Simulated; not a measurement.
# Au on Pt (111)

This session takes Pt and sets out to find where and how strongly Au adsorbs.

Method: DFT RPBE, scalar-relativistic, plane waves, PAW.

3 further runs of the same task are left out: 3 set aside as unsound or not needed.

## Step 1: The structure to begin with

The structure is trigonal, space group P-3m1 (No. 164). Conventional cell: a = 2.823 Å, b = 2.823 Å, c = 23.916 Å, α = 90.00°, β = 90.00°, γ = 120.00°. Pt (site symmetry 3m) is surrounded by 9 Pt at 2.82 Å. Pt (site symmetry 3m) is surrounded by 12 Pt at 2.80 to 2.82 Å.

Coordinates:

```
CELL_PARAMETERS angstrom
2.82338 0.00000 0.00000
-1.41169 2.44512 0.00000
0.00000 0.00000 23.91584
ATOMIC_POSITIONS crystal
Pt 0.66667 0.33333 0.35541
Pt 0.33333 0.66667 0.45180
Pt 0.00000 0.00000 0.54698
Pt 0.66667 0.33333 0.64377
```

Miller indices refer to the conventional cell of the relaxed bulk, Fm-3m (No. 225): a = 3.993 Å, b = 3.993 Å, c = 3.993 Å, α = 90.00°, β = 90.00°, γ = 90.00°.

It is a (111) slab, 6.9 Å thick as cut, with 17 Å of vacuum; its outer planes are Pt (top) and Pt (bottom). An earlier relaxation, lower half held, gave -50146.0815 eV, work function 5.57 eV.

## Step 2: Au at the top (Pt) site

Input file input.yaml:

```yaml
crystal:
  lattice:
    - [2.8233810868, 0.0, 0.0]
    - [-1.4116905434, 2.4451197457, 0.0]
    - [0.0, 0.0, 25.915843012]
  atoms:
    - { symbol: Pt, position: [0.6666666667, 0.3333333333, 0.3279847002] }
    - { symbol: Pt, position: [0.3333333333, 0.6666666667, 0.4169372766] }
    - { symbol: Pt, position: [0.0, 0.0, 0.5047676286] }
    - { symbol: Pt, position: [0.6666666667, 0.3333333333, 0.5940922106] }
    - { symbol: Au, position: [0.6666666667, 0.3333333333, 0.6990473146] }
basis:
  ecutwfc: 420
kpoints:
  mp_grid: { grid: [12, 12, 1] }
hamiltonian:
  xc: rpbe
scf:
  occupations: { method: gaussian, width: 0.1 }
output:
  forces: true
  eigenvalues: true
relax:
  adjacent_minimum: "off"
  f_tol: 0.03
  max_steps: 70
  constraints: [{ sites: [0, 1] }]
efield:
  axis: 3
  dipole_correction: true
```

Run with:

```bash
> dft run input.yaml --threads 2 --pin off --max-ram 5120MiB --backend cpu --events-out ev --progress --plain --runs-dir out
```

The log of the run:

```text
Warning: RAYON_NUM_THREADS=2 ignored (pool sized by the plan → 2); use --threads N
Engine: dft, aarch64-unknown-linux-gnu
Pseudopotentials: kind: paw
Pseudopotential: Pt, paw, valence charge 18, recommended cutoff 420 eV (normal), Pt.paw
Pseudopotential: Au, paw, valence charge 19, recommended cutoff 420 eV (normal), Au.paw
Functional definition: RPBE
  parameter kappa = 0.804
  parameter beta = 0.06672455060314922
  exchange = rpbe_x(kappa = kappa, mu = beta*pi^2/3)
  correlation = pbe_c(beta = beta)
Crystal: 5 atoms, lattice volume = 178.910 Å³
Basis set: ecut = 420 eV, 3531 PW (Γ), exchange–correlation on 40×40×360 points (8 copies of the dense FFT grid, shifted against one another)
Bands: 55, of which v1, the nominal top of the filled ones, is band 46 counted from 1 (45 counted from 0)
Symmetry: 6 space group operations
Space group: P3m1 (ITA 156), of the structure as read, at distance tolerance 5.6e-5 Å
k-points: 19 of 144 (time reversal used)
Non-local potential: Pt, projectors of the file, l = 0: 3, l = 1: 2, l = 2: 2, l = 3: 1
Non-local potential: Au, projectors of the file, l = 0: 3, l = 1: 2, l = 2: 2, l = 3: 1
PAW form: soft (Blöchl's): semilocal exchange-correlation on the pseudo side does not see the compensation charge
PAW frozen core: Pt, regenerated for the run's functional, and the local potential with it (the file was generated under x = pbe(κ = 0.804, μ = 0.2195149727645171), c = pbe(β = 0.06672455060314922))
PAW frozen core: Au, regenerated for the run's functional, and the local potential with it (the file was generated under x = pbe(κ = 0.804, μ = 0.2195149727645171), c = pbe(β = 0.06672455060314922))
PAW one-centre angular grid: Pt, 590 points (default); XC on 64 Gauss nodes
PAW one-centre angular grid: Au, 590 points (default); XC on 64 Gauss nodes
Initial density: superposition of atomic densities (neutral atoms: chi_scale 0, normalization atom), corrected by the library's trained network
Initial wavefunctions: pseudopotential atomic-orbital guess
Functional: x = rpbe, c = pbe(β = 0.06672455060314922)
SCF iter   1: F=—  HF=-63309.662430 eV  |F-HF|=—  |Δ(HF+E_count)|=         —  Δρ=9.59e-3  dr2=1.88e0  ethr=1.77e-3  p=0.018 e·Å  D=1.84e-2 V/Å  ΔV_dip=-0.48 eV  dr2_dipole=3.63e-1  V_vac-E_F(+/−)=4.68/5.16 eV  ⟨swp⟩=7.4  Hψ=4358  notcnv=0  defer=9
efield: sawtooth ramp at fractional position 0.9635 (placed from the atoms, in the widest stretch of the axis that holds none; the zero of the levels goes with the place), width 0.1000; the density the first Hamiltonian is built on has a dipole p = 0.018 e·Å; the dipole correction subtracts the counter field D = 1.84e-2 V/Å, which shifts the + side's vacuum level by -0.48 eV against the − side's; the planar-averaged density in the ramp window peaks in size at 4.3e-5 e/Å³
preconditioner: auto → LDOS  [metal: Δε(μ)=0.016 eV  Ē_g=7.590 eV  σ=0.100 eV  W_gap=0.09  n_scr=20 (ndim 8)  ℏωp=19.8 eV  f_vac=0.498  D(μ)=9.04/eV (n_scr^D=102)  β→1.0]
SCF iter   2: F=—  HF=-63309.642639 eV  |F-HF|=—  |Δ(HF+E_count)|=   1.98e-2  Δρ=5.20e-3  dr2=1.45e-1  ethr=1.77e-3  p=0.026 e·Å  D=2.67e-2 V/Å  ΔV_dip=-0.69 eV  dr2_dipole=1.40e-2  V_vac-E_F(+/−)=4.87/5.56 eV  ⟨swp⟩=1.8  Hψ=1264  notcnv=0  defer=32
SCF iter   3: F=—  HF=-63309.638196 eV  |F-HF|=—  |Δ(HF+E_count)|=   4.44e-3  Δρ=2.39e-3  dr2=7.19e-2  ethr=1.60e-4  p=0.025 e·Å  D=2.54e-2 V/Å  ΔV_dip=-0.66 eV  dr2_dipole=8.34e-3  V_vac-E_F(+/−)=4.84/5.50 eV  ⟨swp⟩=2.1  Hψ=1536  notcnv=0  defer=44
SCF iter   4: F=—  HF=-63309.634663 eV  |F-HF|=—  |Δ(HF+E_count)|=   3.53e-3  Δρ=9.79e-4  dr2=7.48e-3  ethr=7.90e-5  p=0.028 e·Å  D=2.79e-2 V/Å  ΔV_dip=-0.72 eV  dr2_dipole=7.72e-6  V_vac-E_F(+/−)=4.86/5.58 eV  ⟨swp⟩=2.1  Hψ=1446  notcnv=0  defer=44
SCF iter   5: F=—  HF=-63309.634152 eV  |F-HF|=—  |Δ(HF+E_count)|=   5.11e-4  Δρ=5.39e-4  dr2=2.40e-3  ethr=8.22e-6  p=0.027 e·Å  D=2.74e-2 V/Å  ΔV_dip=-0.71 eV  dr2_dipole=8.17e-5  V_vac-E_F(+/−)=4.86/5.57 eV  ⟨swp⟩=2.0  Hψ=1452  notcnv=0  defer=41
SCF iter   6: F=—  HF=-63309.634139 eV  |F-HF|=—  |Δ(HF+E_count)|=   1.31e-5  Δρ=2.33e-4  dr2=5.76e-4  ethr=2.64e-6  p=0.027 e·Å  D=2.73e-2 V/Å  ΔV_dip=-0.71 eV  dr2_dipole=6.16e-6  V_vac-E_F(+/−)=4.85/5.56 eV  ⟨swp⟩=1.5  Hψ=1023  notcnv=0  defer=40
SCF iter   7: F=—  HF=-63309.634124 eV  |F-HF|=—  |Δ(HF+E_count)|=   1.43e-5  Δρ=8.71e-5  dr2=5.39e-5  ethr=6.33e-7  p=0.027 e·Å  D=2.74e-2 V/Å  ΔV_dip=-0.71 eV  dr2_dipole=6.03e-7  V_vac-E_F(+/−)=4.85/5.56 eV  ⟨swp⟩=1.3  Hψ=1077  notcnv=0  defer=37
SCF iter   8: F=-63309.634124 eV  HF=-63309.634128 eV  |F-HF|=3.49e-6  |Δ(HF+E_count)|=   3.33e-6  Δρ=2.19e-5  dr2=4.17e-6  ethr=2.47e-8  p=0.027 e·Å  D=2.74e-2 V/Å  ΔV_dip=-0.71 eV  dr2_dipole=2.15e-7  V_vac-E_F(+/−)=4.85/5.56 eV  ⟨swp⟩=13.3  Hψ=4660  notcnv=0
SCF 1 converged in 8 iterations: F = -63309.634124 eV  dr2 = 4.17e-6
relax step   1: F+E_penalty+E_count = -63309.63412418 eV  Δ(F+E_penalty+E_count) = +0.000e0 eV  max|allowed force component| = 4.071e-1 eV/Å  Δτ_max = 0.0000 Å  (8 SCF iters, dr2 threshold 2.25e-5 eV, accepted)
[... 14 lines left out ...]
relax step   2: F+E_penalty+E_count = -63309.64992766 eV  Δ(F+E_penalty+E_count) = -1.580e-2 eV  max|allowed force component| = 1.660e-1 eV/Å  Δτ_max = 0.1923 Å  (7 SCF iters, dr2 threshold 1.04e-5 eV, accepted)
[... 11 lines left out ...]
relax step   3: F+E_penalty+E_count = -63309.65474376 eV  Δ(F+E_penalty+E_count) = -4.816e-3 eV  max|allowed force component| = 8.588e-2 eV/Å  Δτ_max = 0.0684 Å  (8 SCF iters, dr2 threshold 1.72e-6 eV, accepted)
[... 9 lines left out ...]
relax step   4: F+E_penalty+E_count = -63309.65543230 eV  Δ(F+E_penalty+E_count) = -6.885e-4 eV  max|allowed force component| = 1.518e-3 eV/Å  Δτ_max = 0.0121 Å  (6 SCF iters, dr2 threshold 1.23e-6 eV, accepted)
[... 8 lines left out ...]
relax step   5: F+E_penalty+E_count = -63309.65543327 eV  Δ(F+E_penalty+E_count) = -9.657e-7 eV  max|allowed force component| = 1.425e-3 eV/Å  Δτ_max = 0.0000 Å  (4 SCF iters, accepted)
SCF converged after 4 iterations
Free energy (F): -63309.655433 eV
Harris-Foulkes:  -63309.655433 eV  (|F-HF|=2.70e-9)
Internal energy: -63309.610090 eV  (E = F + TS)
E sigma→0 (E₀):  -63309.632762 eV
Entropy (-TS):   -0.045343 eV (-9.069 meV/atom)
Fermi energy:    6.772703 eV
Dipole field:    D = 0.022566 V/Å  (p = 0.022312 e·Å, saw-weighted, corrected)
Work function:   Φ+ = 4.9810 eV   Φ− = 5.5659 eV
Levels:          The Fermi level and band energies are counted from a zero that moves with the ramp; work functions are not
--- Per-component energies (eV) ---
  E_band       = -2129.388203
  E_kinetic    = 3147.532881
  E_local      = -144343.500559  (includes V_loc(G=0)·N_el)
  E_nonlocal   = 871.159642
  E_hartree    = 70593.243678
  E_xc         = -1271.929074
  E_vxc        = -1479.683515  (∫ρ·V_xc dr)
  E_paw        = -47591.096819  (= ΣΔE_a)
  E_vpaw       = -1511.481787  (= ΣTr[D̂ρ^β])
  E_aug_tail   = 0.002329  (compensation charges beyond the density's cutoff)
  E_efield     = 0.000252  (sawtooth field / dipole correction)
  E_vefield    = 0.085025  (∫n·V_field dr)
  E_ewald      = 55285.174071
  E_core_change = -0.196490  (= ΣΔE_core)
  E_smearing   = -0.045343  (= −TS)
  E_closure    = 0.000000  (closes the sum)
  Σ components = -63309.655433   (vs F -63309.655433, Δ=0.00e0)
--- Forces (eV/Å), atoms counted from 1 ---
  atom   1  Pt     0.00000000    -0.00000000    -0.08629498
  atom   2  Pt     0.00000000    -0.00000000     0.08726006
  atom   3  Pt     0.00000000     0.00000000    -0.00108909
  atom   4  Pt     0.00000000     0.00000000    -0.00129059
  atom   5  Au    -0.00000000     0.00000000     0.00142525
  max |Σ_I F_I| component: 1.07e-5 eV/Å
--- Band table (eV; the first three rows and the last of 19) ---
  k-point 0: bands = ["-97.9578", "-91.4979", "-91.4837", "-91.1591", "-91.0186", "-49.3788", "-49.3788", "-49.3426", "-45.8604", "-45.6623", "-45.5992", "-45.5992", "-45.5685", "-45.5685", "-45.3208", "-45.3208", "-45.2479", "-45.2075", "-45.2075", "-45.0507", "-2.3303", "-1.1665", "-0.4690", "0.1458", "0.2032", "2.3276", "2.9940", "2.9940", "3.2636", "3.3930", "3.3930", "3.4920", "3.4920", "3.5173", "3.8540", "3.8540", "3.9777", "3.9777", "4.5427", "4.7313", "4.7313", "5.3067", "5.3067", "5.6216", "5.6216", "6.2637", "6.2637", "6.3840", "6.7377", "6.7377", "7.2968", "11.1789", "12.0794", "12.2805", "13.4043"]
[... 3 lines left out ...]
--- Relaxed structure (5 steps of the walk, 5 accepted, 0 SCFs on fresh bases) ---
  F+E_penalty+E_count = -63309.65543327 eV   max|allowed force component| = 1.425e-3 eV/Å
  atoms:
    - { symbol: Pt, position: [0.6666666666666666, 0.3333333333333333, 0.3279847001999999] }
    - { symbol: Pt, position: [0.3333333333333333, 0.6666666666666667, 0.4169372766] }
    - { symbol: Pt, position: [-3.653316640852457e-17, -1.4802973661453342e-17, 0.5051706686029701] }
    - { symbol: Pt, position: [0.6666666666666666, 0.3333333333333333, 0.5947730011073304] }
    - { symbol: Au, position: [0.6666666666666666, 0.3333333333333333, 0.7040973878637984] }
```

Wall time 77 s (2 threads of Arm Neoverse N1, shared host); peak memory 0.51 GiB.

The steps of the relaxation:

| step | energy from step 1 (eV/cell) | largest force component (eV/Å) |
| --- | --- | --- |
| 1 | 0.0000 | 0.4071 |
| 2 | -0.0158 | 0.1660 |
| 3 | -0.0206 | 0.0859 |
| 4 | -0.0213 | 0.0015 |
| 5 | -0.0213 | 0.0014 |

Step 1 is the start.

The cell repeats along c, and a dipole correction in the vacuum removes the field between the copies.

Atoms 1, 2, counted from 1, stay fixed.

Read from this run: work function 4.98 eV (top face), 5.57 eV (bottom face); dipole along +c 0.022 e·Å per cell.

Plane-averaged electrostatic potential energy of an electron across the slab, counted from the Fermi level:

(z (Å), V (eV)): (2.59, 5.57), (3.17, 5.57), (3.46, 5.57), (4.03, 5.57), (4.32, 5.57), (4.90, 5.56), (5.18, 5.56), (5.76, 5.53), (6.05, 5.49), (6.62, 5.20), (6.91, 4.75), (7.49, 1.26), (7.77, -5.37), (8.35, -21.96), (8.64, -22.14), (9.21, -6.17), (9.50, -0.26), (10.08, -6.18), (10.65, -22.25), (10.94, -22.42), (11.52, -6.65), (11.81, -0.67), (12.38, -6.74), (12.67, -16.16), (13.25, -22.21), (13.53, -15.55), (14.11, -0.26), (14.40, -0.16), (14.97, -15.29), (15.26, -22.06), (15.84, -15.73), (16.13, -6.04), (16.70, 2.97), (17.28, 0.46), (17.57, -6.34), (18.14, -17.37), (18.43, -16.83), (19.00, -4.28), (19.29, 1.36), (19.87, 4.30), (20.16, 4.67), (20.73, 4.92), (21.02, 4.95), (21.60, 4.97), (21.88, 4.98), (22.46, 4.98), (22.75, 4.98), (23.32, 4.98), (23.61, 4.98), (24.19, 4.98)

(Part 1 of 3 ends here.)
